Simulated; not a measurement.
# TaO3: magnetic order and moments

The task here is to estimate one member of a computed series from the others.

Computed with an electronic-structure code (DFT PBEsol, scalar-relativistic, plane waves, PAW, unless a step's input says otherwise).

1 further run of the same task is left out (set aside as unsound or not needed). Runs told in other sessions of the task aren't counted.

## Starting point

The structure is cubic, space group Pm-3m (No. 221). The conventional cell has a = 3.960 Å, b = 3.960 Å, c = 3.960 Å, α = 90.00°, β = 90.00°, γ = 90.00°. Ta (site symmetry m-3m) is surrounded by 6 O at 1.98 Å. O (site symmetry 4/mmm) has 2 Ta at 1.98 Å in its first shell of neighbours.

Coordinates:

```
CELL_PARAMETERS angstrom
3.96034 0.00000 0.00000
0.00000 3.96034 0.00000
0.00000 0.00000 3.96034
ATOMIC_POSITIONS crystal
Ta 0.50000 0.50000 0.50000
O 0.00000 0.50000 0.50000
O 0.50000 0.50000 0.00000
O 0.50000 0.00000 0.50000
```

Source of the structure: the Materials Project (structure only). It is taken as it stands there.

## The base run, which the others are set against

The input, input.yaml:

```yaml
crystal:
  lattice:
    - [3.96034437, 0.0, 0.0]
    - [0.0, 3.96034437, 0.0]
    - [0.0, 0.0, 3.96034437]
  atoms:
    - { symbol: Ta, position: [0.5, 0.5, 0.5] }
    - { symbol: O, position: [0.0, 0.5, 0.5], spin: 0.36 }
    - { symbol: O, position: [0.5, 0.5, 0.0], spin: 0.36 }
    - { symbol: O, position: [0.5, 0.0, 0.5], spin: 0.36 }
basis:
  ecutwfc: 420
kpoints:
  mp_grid: { grid: [10, 10, 10] }
hamiltonian:
  xc: pbesol
scf:
  occupations: { method: gaussian, width: 0.1 }
output:
  forces: true
  stress: true
  eigenvalues: true
  populations: true
magnetization:
  spin_polarized: true
```

It was run beforehand and gave: -2872.5900 eV/atom at zero smearing, pressure -4.85 GPa, largest force 0.000 eV/Å, no gap on the mesh, site moments O +0.32 (×3) μB, in 13 SCF cycles and 6.5 s.

Set-up of the first run:

The input, input.yaml:

```yaml
crystal:
  lattice:
    - [3.96034437, 0.0, 0.0]
    - [0.0, 3.96034437, 0.0]
    - [0.0, 0.0, 3.96034437]
  atoms:
    - { symbol: Ta, position: [0.5, 0.5, 0.5] }
    - { symbol: O, position: [0.0, 0.5, 0.5] }
    - { symbol: O, position: [0.5, 0.5, 0.0] }
    - { symbol: O, position: [0.5, 0.0, 0.5] }
basis:
  ecutwfc: 420
kpoints:
  mp_grid: { grid: [10, 10, 10] }
hamiltonian:
  xc: pbesol
scf:
  occupations: { method: gaussian, width: 0.1 }
  lower_state_search: "off"
output:
  forces: true
  stress: true
  eigenvalues: true
```

Run with:

```
dft run input.yaml --threads 1 --pin off --max-ram 2560MiB --backend cpu --events-out ev --progress --plain --runs-dir out
```

Steps of the session up to this table: Start: no spin polarisation; Magnetic start: ferromagnetic; Magnetic start: large parallel starting moments; Start: ferrimagnetic in the cell, signs ++-; Start: antiferromagnetic, doubled cell, propagation vector (0, 0, 1/2); Start: antiferromagnetic, doubled cell, propagation vector (0, 1/2, 1/2); Start: antiferromagnetic, doubled cell, propagation vector (1/2, 1/2, 1/2); Start: small parallel starting moments.

One of the session's tables, all rows but one given; the rest of the session is left out.

It belongs to the step «Which state is lowest». 

```
                                                              start  energy above the lowest (meV/atom)  pressure (GPa)
                                                      ferromagnetic                                0.00            -4.9
                                    large parallel starting moments                                0.00            -4.9
                               ferrimagnetic in the cell, signs ++-                                0.00            -4.9
                                    small parallel starting moments                                0.00            -4.9
    antiferromagnetic, doubled cell, propagation vector (0, 0, 1/2)                                   ?               ?
                                                            no spin                                3.89            -5.5
  antiferromagnetic, doubled cell, propagation vector (0, 1/2, 1/2)                                3.89            -5.5
antiferromagnetic, doubled cell, propagation vector (1/2, 1/2, 1/2)                                3.89            -5.5
```

Estimate the missing values for antiferromagnetic, doubled cell, propagation vector (0, 0, 1/2).

As computed: energy above the lowest (meV/atom): 3.58; pressure (GPa): -5.4. In the column «energy above the lowest (meV/atom)» it lies between small parallel starting moments (0.00) and no spin (3.89).

Limits of these values: Warnings in the runs' records: seeded moment not kept.

Time and hardware: 9 of the runs behind this (PBEsol single point; inputs of 4 to 8 atoms) took 4.8 s to 3.1 min of wall time each (median 21 s), on one thread of Arm Neoverse V1 or Arm Neoverse V2. The hosts were shared, so the times are rough. The program was a development build.
